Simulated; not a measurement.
# SnO: N on a O site, part 3 of 3

Aim: put N on a O site into a supercell of SnO (Pmn2_1 host), relax it, and see where its spin, its levels and any extra charge sit.

DFT PBE, scalar-relativistic, plane waves, PAW.

## Step 5: Energy-resolved densities of the defect cell

File input.yaml:

```yaml
crystal:
  lattice:
    - [-6.71001, 0.0, -8.44394]
    - [-6.71001, 0.0, 8.44394]
    - [6.71001, 11.348208, 0.0]
  atoms:
    - { symbol: Sn, position: [0.9270751339, 0.1849024832, 0.1127929395] }
    - { symbol: Sn, position: [0.929393188, 0.6829902626, 0.6110087431] }
    - { symbol: Sn, position: [0.4315891961, 0.1847879343, 0.1170490979] }
    - { symbol: Sn, position: [0.9308669231, 0.1860544083, 0.6197583176] }
    - { symbol: Sn, position: [0.6751384888, 0.4367007382, 0.6117255069] }
    - { symbol: Sn, position: [0.4351230883, 0.6899249976, 0.619641188] }
    - { symbol: Sn, position: [0.9314649897, 0.6846944768, 0.1171454061] }
    - { symbol: Sn, position: [0.6796986116, 0.9360145358, 0.1149822731] }
    - { symbol: Sn, position: [0.4244015014, 0.1883357469, 0.6114615094] }
    - { symbol: Sn, position: [0.1787594756, 0.435574283, 0.6130526808], spin: 0.02 }
    - { symbol: Sn, position: [0.683011518, 0.4338748934, 0.1177579534] }
    - { symbol: Sn, position: [0.4293012251, 0.6861757931, 0.1162576335] }
    - { symbol: Sn, position: [0.1803946671, 0.9346086128, 0.1157739051] }
    - { symbol: Sn, position: [0.6828277205, 0.9369840491, 0.6184776768] }
    - { symbol: Sn, position: [0.1782234178, 0.4345580659, 0.115090976] }
    - { symbol: Sn, position: [0.1763497873, 0.9379175596, 0.6116625876] }
    - { symbol: Sn, position: [0.0582683009, 0.0792828962, 0.3866798687] }
    - { symbol: Sn, position: [0.0645486792, 0.5688126037, 0.8840846053] }
    - { symbol: Sn, position: [0.5669097844, 0.0695376362, 0.3852772996] }
    - { symbol: Sn, position: [0.0653411637, 0.0686517355, 0.8844881798] }
    - { symbol: Sn, position: [0.8125624208, 0.3199383319, 0.8830462198] }
    - { symbol: Sn, position: [0.5651002425, 0.5696870599, 0.8860694581] }
    - { symbol: Sn, position: [0.0700763079, 0.5650271039, 0.3844353702], spin: 0.01 }
    - { symbol: Sn, position: [0.8128181359, 0.8235805484, 0.3855099257] }
    - { symbol: Sn, position: [0.5622750663, 0.0696465656, 0.8829262955] }
    - { symbol: Sn, position: [0.3155713364, 0.3202065397, 0.8860890537] }
    - { symbol: Sn, position: [0.8205151336, 0.3157805012, 0.3843918726], spin: 0.01 }
    - { symbol: Sn, position: [0.5634268128, 0.5740071841, 0.3855505724] }
    - { symbol: Sn, position: [0.3169917156, 0.8196794133, 0.3853106094] }
    - { symbol: Sn, position: [0.8150435113, 0.8183014883, 0.8844713038] }
    - { symbol: Sn, position: [0.3090543002, 0.3295015864, 0.3868046827] }
    - { symbol: Sn, position: [0.3144879189, 0.8185800715, 0.8839942444] }
    - { symbol: "N", position: [0.0421603858, 0.4046326788, 0.4456097637], spin: 0.13 }
    - { symbol: O, position: [0.039895164, 0.9066844664, 0.9473942273] }
    - { symbol: O, position: [0.5341167375, 0.4100655062, 0.4447588198], spin: 0.01 }
    - { symbol: O, position: [0.0380360823, 0.4071829342, 0.9466531109], spin: 0.01 }
    - { symbol: O, position: [0.7895272016, 0.6576453886, 0.9487035529], spin: 0.01 }
    - { symbol: O, position: [0.5386233836, 0.90776028, 0.9465432818], spin: 0.01 }
    - { symbol: O, position: [0.0360629827, 0.912205875, 0.4447702995], spin: 0.01 }
    - { symbol: O, position: [0.7915414617, 0.1550165053, 0.4501008877], spin: 0.01 }
    - { symbol: O, position: [0.5402477607, 0.4094131673, 0.9504903111], spin: 0.02 }
    - { symbol: O, position: [0.2888757226, 0.6577262635, 0.9474636066] }
    - { symbol: O, position: [0.7875748278, 0.6589908578, 0.4450642889], spin: 0.01 }
    - { symbol: O, position: [0.5427116275, 0.9088102582, 0.450241869] }
    - { symbol: O, position: [0.2822461355, 0.1628125585, 0.4439560827], spin: 0.01 }
    - { symbol: O, position: [0.7868789322, 0.1556676779, 0.943395604] }
    - { symbol: O, position: [0.2965222954, 0.6598531636, 0.4500587377], spin: 0.01 }
    - { symbol: O, position: [0.2901902834, 0.1583346992, 0.9486704416], spin: 0.01 }
    - { symbol: O, position: [0.84096039, 0.9598051705, 0.0517605889], spin: 0.01 }
    - { symbol: O, position: [0.8350383735, 0.4595420854, 0.5482190535], spin: 0.03 }
    - { symbol: O, position: [0.3420702187, 0.9597089681, 0.0523287601], spin: 0.01 }
    - { symbol: O, position: [0.8461823098, 0.9607208632, 0.5574427025], spin: 0.01 }
    - { symbol: O, position: [0.587384047, 0.2124419428, 0.5497977817], spin: 0.01 }
    - { symbol: O, position: [0.3518997971, 0.4663724784, 0.5617931148], spin: 0.02 }
    - { symbol: O, position: [0.8421020231, 0.4595770378, 0.0526207357] }
    - { symbol: O, position: [0.5915221307, 0.7116559929, 0.053335869], spin: 0.01 }
    - { symbol: O, position: [0.3387776516, 0.9637421137, 0.5498948829], spin: 0.01 }
    - { symbol: O, position: [0.0965610148, 0.2112735299, 0.5617911004], spin: 0.02 }
    - { symbol: O, position: [0.5921301232, 0.2095981042, 0.0525029215] }
    - { symbol: O, position: [0.3408697157, 0.4610054872, 0.0533870204], spin: 0.01 }
    - { symbol: O, position: [0.0918354788, 0.7094981096, 0.0524724899], spin: 0.01 }
    - { symbol: O, position: [0.5982416792, 0.7126616745, 0.5574729125], spin: 0.01 }
    - { symbol: O, position: [0.091157386, 0.2100128306, 0.0517859353], spin: 0.01 }
    - { symbol: O, position: [0.0900039293, 0.7145688257, 0.5481457848], spin: 0.03 }
magnetization:
  spin_polarized: true
basis:
  ecutwfc: 420
  fft_grid_basis: typed
kpoints:
  mp_grid: { grid: [1, 1, 1] }
hamiltonian:
  xc: pbe
  pseudopotentials: { kind: paw }
scf:
  occupations: { method: gaussian, width: 0.05 }
  n_extra_bands: 23
output:
  forces: true
  stress: false
  eigenvalues: true
  bader: false
  write_density: false
  volumetric_format: npy
  populations: true
  band_densities:
    - { e_range: [-0.25, 0.25] }
    - { e_range: [-1.2, 0.0] }
    - { e_range: [0.0, 1.2] }
    - { e_range: [-0.08, 0.08] }
    - { e_range: [1.73, 2.04] }
    - { e_range: [3.79, 3.86] }
    - { e_range: [4.01, 4.56] }
  dos:
    e_range: [-30, 8]
    de: 0.02
    method: { smearing: { sigma: 0.03, scheme: gaussian } }
    projected: { site_lists: { "N": ["N"], O: [O], Sn: [Sn] } }
checkpoint:
  read: start.run
  write: ck
  compress: false
  write_wavefunctions: false
  write_every: 100000
```

On the command line:

```
$ dft run input.yaml --threads 8 --pin off --max-ram 16384MiB --backend cpu --events-out ev --progress --plain --runs-dir out
```

What it wrote (excerpt; [...] marks lines left out):

```text
Warning: the band count 343 (scf.n_extra_bands) hosts the net moment |M| = 0.4900 μB (N_el = 639) but caps the reachable moment at 2·n_bands − N_el = 47.0000 μB, below the 384 bands that the automatic rule leaves for it — a moment growing past the seed, or the majority channel's smearing [...]
Warning: checkpoint.read: spin seed differs: saved e278b411ba27…, current 51d84ef6ed6d…; the loaded state replaces the seed-built initial guess (but the starting_ns of a DFT+U solve that opens without the state's occupation matrices), so the run may converge into the producing seed's [...]
Warning: RAYON_NUM_THREADS=8 ignored (pool sized by the plan → 8); use --threads N
[...]
    62      O      6.7656     0.0055
    63      O      6.7613     0.0272
  spilling = 0.003559 (of n_electrons = 639.000000)
--- Band densities, each state counted as filled ---
  window                                       electrons  max residual (eV)  cut levels
  e_range: [-0.25, 0.25]             1.000000 + 1.000000             5.3e-7           0
  e_range: [-1.2, 0]               14.000000 + 14.000000             1.5e-6           0
  e_range: [0, 1.2]                  0.000000 + 1.000000             5.3e-7           0
  e_range: [-0.08, 0.08]             1.000000 + 1.000000             5.3e-7           0
  e_range: [1.73, 2.04]              6.000000 + 6.000000             1.5e-6           0
  e_range: [3.79, 3.86]              1.000000 + 1.000000             5.1e-7           0
  e_range: [4.01, 4.56]            12.000000 + 12.000000             2.0e-6           0
```

Run time: 74 s. Hardware: 8 threads of Arm Neoverse N1, shared host; peak memory 4.8 GiB.

A state near the Fermi level.

- The state is partly localised: about 35 % lies on the atoms within 3.2 Å of the site, which are 10 % of all atoms; the largest shares are on the N atom at the site (10 %) and one Sn atom 2.1 Å from the site (10 %).
- Its character is O 2p (35 %), Sn 5s (30 %) and Sn 5p (25 %).
- The window holds 2 spin-orbitals, partly filled.
- The perfect supercell's gap is 1.9 eV at this level.

## Step 6: The defect with charge -1

File input.yaml:

```yaml
crystal:
  lattice:
    - [-6.71001, 0.0, -8.44394]
    - [-6.71001, 0.0, 8.44394]
    - [6.71001, 11.348208, 0.0]
  atoms:
    - { symbol: Sn, position: [0.9270751339, 0.1849024832, 0.1127929395] }
    - { symbol: Sn, position: [0.929393188, 0.6829902626, 0.6110087431] }
    - { symbol: Sn, position: [0.4315891961, 0.1847879343, 0.1170490979] }
    - { symbol: Sn, position: [0.9308669231, 0.1860544083, 0.6197583176] }
    - { symbol: Sn, position: [0.6751384888, 0.4367007382, 0.6117255069] }
    - { symbol: Sn, position: [0.4351230883, 0.6899249976, 0.619641188] }
    - { symbol: Sn, position: [0.9314649897, 0.6846944768, 0.1171454061] }
    - { symbol: Sn, position: [0.6796986116, 0.9360145358, 0.1149822731] }
    - { symbol: Sn, position: [0.4244015014, 0.1883357469, 0.6114615094] }
    - { symbol: Sn, position: [0.1787594756, 0.435574283, 0.6130526808], spin: 0.2 }
    - { symbol: Sn, position: [0.683011518, 0.4338748934, 0.1177579534] }
    - { symbol: Sn, position: [0.4293012251, 0.6861757931, 0.1162576335] }
    - { symbol: Sn, position: [0.1803946671, 0.9346086128, 0.1157739051] }
    - { symbol: Sn, position: [0.6828277205, 0.9369840491, 0.6184776768] }
    - { symbol: Sn, position: [0.1782234178, 0.4345580659, 0.115090976] }
    - { symbol: Sn, position: [0.1763497873, 0.9379175596, 0.6116625876] }
    - { symbol: Sn, position: [0.0582683009, 0.0792828962, 0.3866798687] }
    - { symbol: Sn, position: [0.0645486792, 0.5688126037, 0.8840846053] }
    - { symbol: Sn, position: [0.5669097844, 0.0695376362, 0.3852772996] }
    - { symbol: Sn, position: [0.0653411637, 0.0686517355, 0.8844881798] }
    - { symbol: Sn, position: [0.8125624208, 0.3199383319, 0.8830462198] }
    - { symbol: Sn, position: [0.5651002425, 0.5696870599, 0.8860694581] }
    - { symbol: Sn, position: [0.0700763079, 0.5650271039, 0.3844353702], spin: 0.2 }
    - { symbol: Sn, position: [0.8128181359, 0.8235805484, 0.3855099257] }
    - { symbol: Sn, position: [0.5622750663, 0.0696465656, 0.8829262955] }
    - { symbol: Sn, position: [0.3155713364, 0.3202065397, 0.8860890537] }
    - { symbol: Sn, position: [0.8205151336, 0.3157805012, 0.3843918726], spin: 0.2 }
    - { symbol: Sn, position: [0.5634268128, 0.5740071841, 0.3855505724] }
    - { symbol: Sn, position: [0.3169917156, 0.8196794133, 0.3853106094] }
    - { symbol: Sn, position: [0.8150435113, 0.8183014883, 0.8844713038] }
    - { symbol: Sn, position: [0.3090543002, 0.3295015864, 0.3868046827] }
    - { symbol: Sn, position: [0.3144879189, 0.8185800715, 0.8839942444] }
    - { symbol: "N", position: [0.0421603858, 0.4046326788, 0.4456097637], spin: 0.13 }
    - { symbol: O, position: [0.039895164, 0.9066844664, 0.9473942273] }
    - { symbol: O, position: [0.5341167375, 0.4100655062, 0.4447588198] }
    - { symbol: O, position: [0.0380360823, 0.4071829342, 0.9466531109] }
    - { symbol: O, position: [0.7895272016, 0.6576453886, 0.9487035529] }
    - { symbol: O, position: [0.5386233836, 0.90776028, 0.9465432818] }
    - { symbol: O, position: [0.0360629827, 0.912205875, 0.4447702995] }
    - { symbol: O, position: [0.7915414617, 0.1550165053, 0.4501008877] }
    - { symbol: O, position: [0.5402477607, 0.4094131673, 0.9504903111] }
    - { symbol: O, position: [0.2888757226, 0.6577262635, 0.9474636066] }
    - { symbol: O, position: [0.7875748278, 0.6589908578, 0.4450642889] }
    - { symbol: O, position: [0.5427116275, 0.9088102582, 0.450241869] }
    - { symbol: O, position: [0.2822461355, 0.1628125585, 0.4439560827] }
    - { symbol: O, position: [0.7868789322, 0.1556676779, 0.943395604] }
    - { symbol: O, position: [0.2965222954, 0.6598531636, 0.4500587377] }
    - { symbol: O, position: [0.2901902834, 0.1583346992, 0.9486704416] }
    - { symbol: O, position: [0.84096039, 0.9598051705, 0.0517605889] }
    - { symbol: O, position: [0.8350383735, 0.4595420854, 0.5482190535] }
    - { symbol: O, position: [0.3420702187, 0.9597089681, 0.0523287601] }
    - { symbol: O, position: [0.8461823098, 0.9607208632, 0.5574427025] }
    - { symbol: O, position: [0.587384047, 0.2124419428, 0.5497977817] }
    - { symbol: O, position: [0.3518997971, 0.4663724784, 0.5617931148] }
    - { symbol: O, position: [0.8421020231, 0.4595770378, 0.0526207357] }
    - { symbol: O, position: [0.5915221307, 0.7116559929, 0.053335869] }
    - { symbol: O, position: [0.3387776516, 0.9637421137, 0.5498948829] }
    - { symbol: O, position: [0.0965610148, 0.2112735299, 0.5617911004] }
    - { symbol: O, position: [0.5921301232, 0.2095981042, 0.0525029215] }
    - { symbol: O, position: [0.3408697157, 0.4610054872, 0.0533870204] }
    - { symbol: O, position: [0.0918354788, 0.7094981096, 0.0524724899] }
    - { symbol: O, position: [0.5982416792, 0.7126616745, 0.5574729125] }
    - { symbol: O, position: [0.091157386, 0.2100128306, 0.0517859353] }
    - { symbol: O, position: [0.0900039293, 0.7145688257, 0.5481457848] }
magnetization:
  spin_polarized: true
total_charge: -1
basis:
  ecutwfc: 420
  fft_grid_basis: typed
kpoints:
  mp_grid: { grid: [1, 1, 1] }
hamiltonian:
  xc: pbe
  pseudopotentials: { kind: paw }
scf:
  occupations: { method: gaussian, width: 0.05 }
output:
  forces: true
  stress: false
  eigenvalues: true
  bader: true
  write_density: true
  volumetric_format: npy
  populations: true
```

On the command line:

```
$ dft run input.yaml --threads 8 --pin off --max-ram 16384MiB --backend cpu --events-out ev --progress --plain --runs-dir out
```

What it wrote (excerpt; [...] marks lines left out):

```text
Warning: RAYON_NUM_THREADS=8 ignored (pool sized by the plan → 8); use --threads N
[...]
[... 5 set-up lines as earlier in the session ...]
[...]
Crystal: 64 atoms, lattice volume = 1285.954 Å³
Basis set: ecut = 420 eV, 25067 PW (Γ), exchange–correlation on 150×150×180 points (8 copies of the dense FFT grid, shifted against one another)
[...]
WARN: the starting moments were not kept: the SCF closed with an absolute magnetisation of 4.4e-5 μB, where they sum to 0.73 μB in size (4 sites). That is at most 0.1 of that sum. Measured as dr2_m measures the in/out step, that magnetisation stands 1.3e-10 eV from none, at or under the [...]
    50      O     -1.2601     0.0041     0.0000
    51      O     -1.2579     0.0042     0.0000
    52      O     -1.2604     0.0042     0.0000
    53      O     -1.2571     0.0041     0.0000
    54      O     -1.2595     0.0042     0.0000
    55      O     -1.2605     0.0042     0.0000
    56      O     -1.2603     0.0042     0.0000
    57      O     -1.2569     0.0041     0.0000
    58      O     -1.2594     0.0042     0.0000
    59      O     -1.2605     0.0042     0.0000
    60      O     -1.2601     0.0041     0.0000
    61      O     -1.2581     0.0042     0.0000
    62      O     -1.2600     0.0042     0.0000
    63      O     -1.2588     0.0041     0.0000
  estimated error of the sums over rays = 3.6e-4 e
```

Wall time 2.7 min (8 threads of Arm Neoverse N1, shared host); peak memory 2.9 GiB.

## Step 7: Outcome

The summary covers parts 1 to 3.

| quantity | value |
| --- | --- |
| gap of the perfect supercell on its mesh | 1.90 eV |
| neutral defect | moment 0.87 μB, largest force 0.03 eV/Å |
| charge -1 | moment 0.00 μB, largest force 0.50 eV/Å |

**Reading.** The supercell carries 0.9 μB. The unpaired spin is partly localised: about 45 % lies on the atoms within 3.2 Å of the site, which are 10 % of all atoms; the largest shares are on the N atom at the site (15 %) and one Sn atom 2.1 Å from the site (10 %). The state is partly localised: about 35 % lies on the atoms within 3.2 Å of the site, which are 10 % of all atoms; the largest shares are on the N atom at the site (10 %) and one Sn atom 2.1 Å from the site (10 %). Its character is O 2p (35 %), Sn 5s (30 %) and Sn 5p (25 %). In a cell this small the defect feels its images, so levels broaden into bands. A semilocal functional narrows the host's gap and tends to spread defect states.
